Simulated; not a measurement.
Molecular dynamics of W8C9F3

The input (input.yaml):

```yaml
accuracy: low
crystal:
  lattice:
    - [5.792, 0.0, 0.0]
    - [-2.896, 5.016019, 0.0]
    - [0.0, 0.0, 17.25835]
  atoms:
    - { symbol: W, position: [0.0, 0.0, 0.057943] }
    - { symbol: C, position: [0.33346924, 0.16658893, 0.13287673] }
    - { symbol: W, position: [-0.00024023, -0.00052927, 0.22068002] }
    - { symbol: C, position: [0.33194608, 0.16792088, 0.28367573] }
    - { symbol: W, position: [0.0, 0.5, 0.057943] }
    - { symbol: C, position: [0.33341889, 0.66688708, 0.13287816] }
    - { symbol: W, position: [-0.00029833, 0.50026456, 0.22068298] }
    - { symbol: C, position: [0.33210138, 0.6640533, 0.28367616] }
    - { symbol: W, position: [0.5, 0.0, 0.057943] }
    - { symbol: C, position: [0.8331176, 0.16653875, 0.1328765] }
    - { symbol: W, position: [0.50000343, 1.188e-05, 0.2202794] }
    - { symbol: C, position: [0.83596716, 0.16807469, 0.28367487] }
    - { symbol: W, position: [0.5, 0.5, 0.057943] }
    - { symbol: C, position: [0.83333553, 0.66667129, 0.13410703] }
    - { symbol: W, position: [0.50055725, 0.50031545, 0.22068262] }
    - { symbol: C, position: [0.83334837, 0.66670273, 0.29257307] }
    - { symbol: C, position: [0.83340179, 0.66679147, 0.37928389] }
    - { symbol: F, position: [0.69995332, 0.41967906, 0.4082774] }
    - { symbol: F, position: [1.08056781, 0.78050619, 0.40824434] }
    - { symbol: F, position: [0.71974313, 0.80029313, 0.40824599] }
basis:
  ecutwfc: 420.0
kpoints:
  mp_grid: { grid: [3, 3, 1] }
hamiltonian:
  xc: lda
  pseudopotentials: { kind: paw, paw: { folder: soft_1 } }
scf:
  occupations: { method: fermi_dirac, width: 0.15 }
  lower_state_search: "off"
md:
  timestep: 1
  n_steps: 110
  ensemble: nve
  temperature: 2400.0
  initial_velocities: maxwell_boltzmann
  seed: 345638
  constraints: [{ sites: [0, 4, 8, 12] }]
```

Command:

```bash
$ dft run input.yaml --threads 2 --pin off --max-ram 5120MiB --backend cpu --events-out ev --progress --plain --runs-dir out
```

It starts from a relaxed structure.

Output, in part (one step line in 2):

```
md step     0: t =     0.00 fs  T =  2400.0 K  F+E_penalty+E_count = -85598.51612447 eV  E_kin = 4.963584 eV  conserved = -85593.55254051 eV  (12 SCF iters)
md step     2: t =     2.00 fs  T =  2296.0 K  F+E_penalty+E_count = -85598.29954084 eV  E_kin = 4.748528 eV  conserved = -85593.55101279 eV  (8 SCF iters)
md step     4: t =     4.00 fs  T =  2019.2 K  F+E_penalty+E_count = -85597.72434966 eV  E_kin = 4.176110 eV  conserved = -85593.54823920 eV  (8 SCF iters)
md step     6: t =     6.00 fs  T =  1649.9 K  F+E_penalty+E_count = -85596.95732068 eV  E_kin = 3.412222 eV  conserved = -85593.54509850 eV  (5 SCF iters)
md step     8: t =     8.00 fs  T =  1280.4 K  F+E_penalty+E_count = -85596.19049234 eV  E_kin = 2.647993 eV  conserved = -85593.54249912 eV  (4 SCF iters)
md step    10: t =    10.00 fs  T =   987.2 K  F+E_penalty+E_count = -85595.58285478 eV  E_kin = 2.041639 eV  conserved = -85593.54121532 eV  (7 SCF iters)
md step    12: t =    12.00 fs  T =   808.1 K  F+E_penalty+E_count = -85595.21269806 eV  E_kin = 1.671190 eV  conserved = -85593.54150818 eV  (4 SCF iters)
md step    14: t =    14.00 fs  T =   735.3 K  F+E_penalty+E_count = -85595.06356396 eV  E_kin = 1.520816 eV  conserved = -85593.54274814 eV  (3 SCF iters)
md step    16: t =    16.00 fs  T =   734.2 K  F+E_penalty+E_count = -85595.06213273 eV  E_kin = 1.518347 eV  conserved = -85593.54378528 eV  (3 SCF iters)
md step    18: t =    18.00 fs  T =   773.6 K  F+E_penalty+E_count = -85595.14395730 eV  E_kin = 1.599918 eV  conserved = -85593.54403887 eV  (4 SCF iters)
md step    20: t =    20.00 fs  T =   842.4 K  F+E_penalty+E_count = -85595.28625788 eV  E_kin = 1.742222 eV  conserved = -85593.54403578 eV  (7 SCF iters)
md step    22: t =    22.00 fs  T =   936.0 K  F+E_penalty+E_count = -85595.48030398 eV  E_kin = 1.935840 eV  conserved = -85593.54446366 eV  (4 SCF iters)
md step    24: t =    24.00 fs  T =  1039.5 K  F+E_penalty+E_count = -85595.69495874 eV  E_kin = 2.149849 eV  conserved = -85593.54510935 eV  (4 SCF iters)
md step    26: t =    26.00 fs  T =  1132.4 K  F+E_penalty+E_count = -85595.88740229 eV  E_kin = 2.342006 eV  conserved = -85593.54539672 eV  (3 SCF iters)
md step    28: t =    28.00 fs  T =  1204.2 K  F+E_penalty+E_count = -85596.03572471 eV  E_kin = 2.490486 eV  conserved = -85593.54523899 eV  (3 SCF iters)
md step    30: t =    30.00 fs  T =  1258.0 K  F+E_penalty+E_count = -85596.14664438 eV  E_kin = 2.601708 eV  conserved = -85593.54493599 eV  (7 SCF iters)
md step    32: t =    32.00 fs  T =  1303.0 K  F+E_penalty+E_count = -85596.23963833 eV  E_kin = 2.694869 eV  conserved = -85593.54476972 eV  (4 SCF iters)
md step    34: t =    34.00 fs  T =  1346.6 K  F+E_penalty+E_count = -85596.32988109 eV  E_kin = 2.785026 eV  conserved = -85593.54485534 eV  (3 SCF iters)
md step    36: t =    36.00 fs  T =  1389.6 K  F+E_penalty+E_count = -85596.41926966 eV  E_kin = 2.873983 eV  conserved = -85593.54528638 eV  (3 SCF iters)
md step    38: t =    38.00 fs  T =  1422.9 K  F+E_penalty+E_count = -85596.48902016 eV  E_kin = 2.942768 eV  conserved = -85593.54625254 eV  (4 SCF iters)
md step    40: t =    40.00 fs  T =  1422.7 K  F+E_penalty+E_count = -85596.49006992 eV  E_kin = 2.942453 eV  conserved = -85593.54761734 eV  (8 SCF iters)
md step    42: t =    42.00 fs  T =  1357.3 K  F+E_penalty+E_count = -85596.35557193 eV  E_kin = 2.807216 eV  conserved = -85593.54835631 eV  (4 SCF iters)
md step    44: t =    44.00 fs  T =  1215.5 K  F+E_penalty+E_count = -85596.06113014 eV  E_kin = 2.513857 eV  conserved = -85593.54727310 eV  (4 SCF iters)
md step    46: t =    46.00 fs  T =  1035.8 K  F+E_penalty+E_count = -85595.68696006 eV  E_kin = 2.142131 eV  conserved = -85593.54482859 eV  (3 SCF iters)
md step    48: t =    48.00 fs  T =   890.9 K  F+E_penalty+E_count = -85595.38560071 eV  E_kin = 1.842458 eV  conserved = -85593.54314311 eV  (4 SCF iters)
md step    50: t =    50.00 fs  T =   832.0 K  F+E_penalty+E_count = -85595.26381684 eV  E_kin = 1.720671 eV  conserved = -85593.54314569 eV  (7 SCF iters)
md step    52: t =    52.00 fs  T =   862.4 K  F+E_penalty+E_count = -85595.32745116 eV  E_kin = 1.783565 eV  conserved = -85593.54388662 eV  (4 SCF iters)
md step    54: t =    54.00 fs  T =   959.2 K  F+E_penalty+E_count = -85595.52848372 eV  E_kin = 1.983731 eV  conserved = -85593.54475301 eV  (3 SCF iters)
md step    56: t =    56.00 fs  T =  1092.5 K  F+E_penalty+E_count = -85595.80525826 eV  E_kin = 2.259481 eV  conserved = -85593.54577756 eV  (3 SCF iters)
md step    58: t =    58.00 fs  T =  1228.7 K  F+E_penalty+E_count = -85596.08785440 eV  E_kin = 2.541084 eV  conserved = -85593.54677008 eV  (4 SCF iters)
md step    60: t =    60.00 fs  T =  1335.7 K  F+E_penalty+E_count = -85596.30975442 eV  E_kin = 2.762436 eV  conserved = -85593.54731869 eV  (8 SCF iters)
md step    62: t =    62.00 fs  T =  1394.1 K  F+E_penalty+E_count = -85596.43045650 eV  E_kin = 2.883242 eV  conserved = -85593.54721446 eV  (4 SCF iters)
md step    64: t =    64.00 fs  T =  1402.5 K  F+E_penalty+E_count = -85596.44721951 eV  E_kin = 2.900571 eV  conserved = -85593.54664883 eV  (4 SCF iters)
md step    66: t =    66.00 fs  T =  1372.5 K  F+E_penalty+E_count = -85596.38451124 eV  E_kin = 2.838474 eV  conserved = -85593.54603733 eV  (4 SCF iters)
md step    68: t =    68.00 fs  T =  1317.9 K  F+E_penalty+E_count = -85596.27124230 eV  E_kin = 2.725596 eV  conserved = -85593.54564656 eV  (4 SCF iters)
md step    70: t =    70.00 fs  T =  1248.1 K  F+E_penalty+E_count = -85596.12658109 eV  E_kin = 2.581194 eV  conserved = -85593.54538674 eV  (8 SCF iters)
md step    72: t =    72.00 fs  T =  1170.6 K  F+E_penalty+E_count = -85595.96595570 eV  E_kin = 2.421022 eV  conserved = -85593.54493400 eV  (3 SCF iters)
md step    74: t =    74.00 fs  T =  1099.7 K  F+E_penalty+E_count = -85595.81852615 eV  E_kin = 2.274315 eV  conserved = -85593.54421074 eV  (4 SCF iters)
md step    76: t =    76.00 fs  T =  1056.2 K  F+E_penalty+E_count = -85595.72814307 eV  E_kin = 2.184315 eV  conserved = -85593.54382811 eV  (3 SCF iters)
md step    78: t =    78.00 fs  T =  1050.4 K  F+E_penalty+E_count = -85595.71681739 eV  E_kin = 2.172365 eV  conserved = -85593.54445206 eV  (3 SCF iters)
md step    80: t =    80.00 fs  T =  1065.9 K  F+E_penalty+E_count = -85595.74988845 eV  E_kin = 2.204369 eV  conserved = -85593.54551923 eV  (7 SCF iters)
md step    82: t =    82.00 fs  T =  1074.2 K  F+E_penalty+E_count = -85595.76744675 eV  E_kin = 2.221620 eV  conserved = -85593.54582700 eV  (4 SCF iters)
md step    84: t =    84.00 fs  T =  1066.2 K  F+E_penalty+E_count = -85595.75023360 eV  E_kin = 2.205082 eV  conserved = -85593.54515113 eV  (3 SCF iters)
md step    86: t =    86.00 fs  T =  1059.3 K  F+E_penalty+E_count = -85595.73494806 eV  E_kin = 2.190705 eV  conserved = -85593.54424294 eV  (3 SCF iters)
md step    88: t =    88.00 fs  T =  1078.4 K  F+E_penalty+E_count = -85595.77416965 eV  E_kin = 2.230385 eV  conserved = -85593.54378476 eV  (3 SCF iters)
md step    90: t =    90.00 fs  T =  1137.3 K  F+E_penalty+E_count = -85595.89609795 eV  E_kin = 2.352167 eV  conserved = -85593.54393141 eV  (7 SCF iters)
md step    92: t =    92.00 fs  T =  1232.0 K  F+E_penalty+E_count = -85596.09253928 eV  E_kin = 2.547971 eV  conserved = -85593.54456853 eV  (4 SCF iters)
md step    94: t =    94.00 fs  T =  1343.7 K  F+E_penalty+E_count = -85596.32458126 eV  E_kin = 2.779059 eV  conserved = -85593.54552201 eV  (4 SCF iters)
md step    96: t =    96.00 fs  T =  1444.5 K  F+E_penalty+E_count = -85596.53398121 eV  E_kin = 2.987459 eV  conserved = -85593.54652242 eV  (4 SCF iters)
md step    98: t =    98.00 fs  T =  1505.1 K  F+E_penalty+E_count = -85596.66000039 eV  E_kin = 3.112768 eV  conserved = -85593.54723228 eV  (4 SCF iters)
md step   100: t =   100.00 fs  T =  1505.1 K  F+E_penalty+E_count = -85596.66022820 eV  E_kin = 3.112852 eV  conserved = -85593.54737660 eV  (8 SCF iters)
md step   102: t =   102.00 fs  T =  1441.0 K  F+E_penalty+E_count = -85596.52712742 eV  E_kin = 2.980253 eV  conserved = -85593.54687395 eV  (4 SCF iters)
md step   104: t =   104.00 fs  T =  1328.4 K  F+E_penalty+E_count = -85596.29312081 eV  E_kin = 2.747262 eV  conserved = -85593.54585857 eV  (3 SCF iters)
md step   106: t =   106.00 fs  T =  1197.6 K  F+E_penalty+E_count = -85596.02151314 eV  E_kin = 2.476788 eV  conserved = -85593.54472510 eV  (4 SCF iters)
md step   108: t =   108.00 fs  T =  1081.9 K  F+E_penalty+E_count = -85595.78149561 eV  E_kin = 2.237479 eV  conserved = -85593.54401652 eV  (4 SCF iters)
md step   110: t =   110.00 fs  T =  1002.0 K  F+E_penalty+E_count = -85595.61623400 eV  E_kin = 2.072277 eV  conserved = -85593.54395732 eV  (8 SCF iters)
```

The run went to its last step. The conserved energy stayed within 0.57 meV per atom of its start (net change 0.43 meV per atom), so the integration is sound. Over the second half the temperature averaged 0.51 of the 2400 K drawn at the start: a run that starts near a minimum puts about half its kinetic energy into the potential. A run of 0.11 ps of so small a system gives no equilibrium averages. Limits of this set-up: coarse k mesh, thin slab, slab without dipole correction, odd electron count without spin, PAW files made for another functional, a typed lattice constant that wasn't relaxed here, low accuracy level.

Mean squared displacements from the first frame to the last: W 0.01 Å², C 0.06 Å², F 0.77 Å².

Last frame:

```xyz
20
Lattice="5.7920 0.0000 0.0000 -2.8960 5.0160 0.0000 0.0000 0.0000 17.2584" Properties=species:S:1:pos:R:3
W 0.000 0.000 1.000
C 1.331 0.538 2.203
W -0.003 -0.078 3.847
C 1.362 0.812 4.928
W -1.448 2.508 1.000
C 0.193 3.364 2.259
W -1.489 2.423 3.905
C 0.040 3.149 4.672
W 2.896 0.000 1.000
C 4.331 0.811 2.375
W 3.018 -0.035 3.823
C 4.193 0.651 5.109
W 1.448 2.508 1.000
C 3.065 3.345 2.376
W 1.492 2.399 3.824
C 2.833 3.252 5.240
C 2.644 3.288 6.694
F 3.322 2.333 7.368
F 3.110 4.483 7.149
F 1.337 3.283 7.072
```

The run took 20 min on 2 threads of Arm Neoverse V1, with other jobs on the host, peak memory 1 GiB.
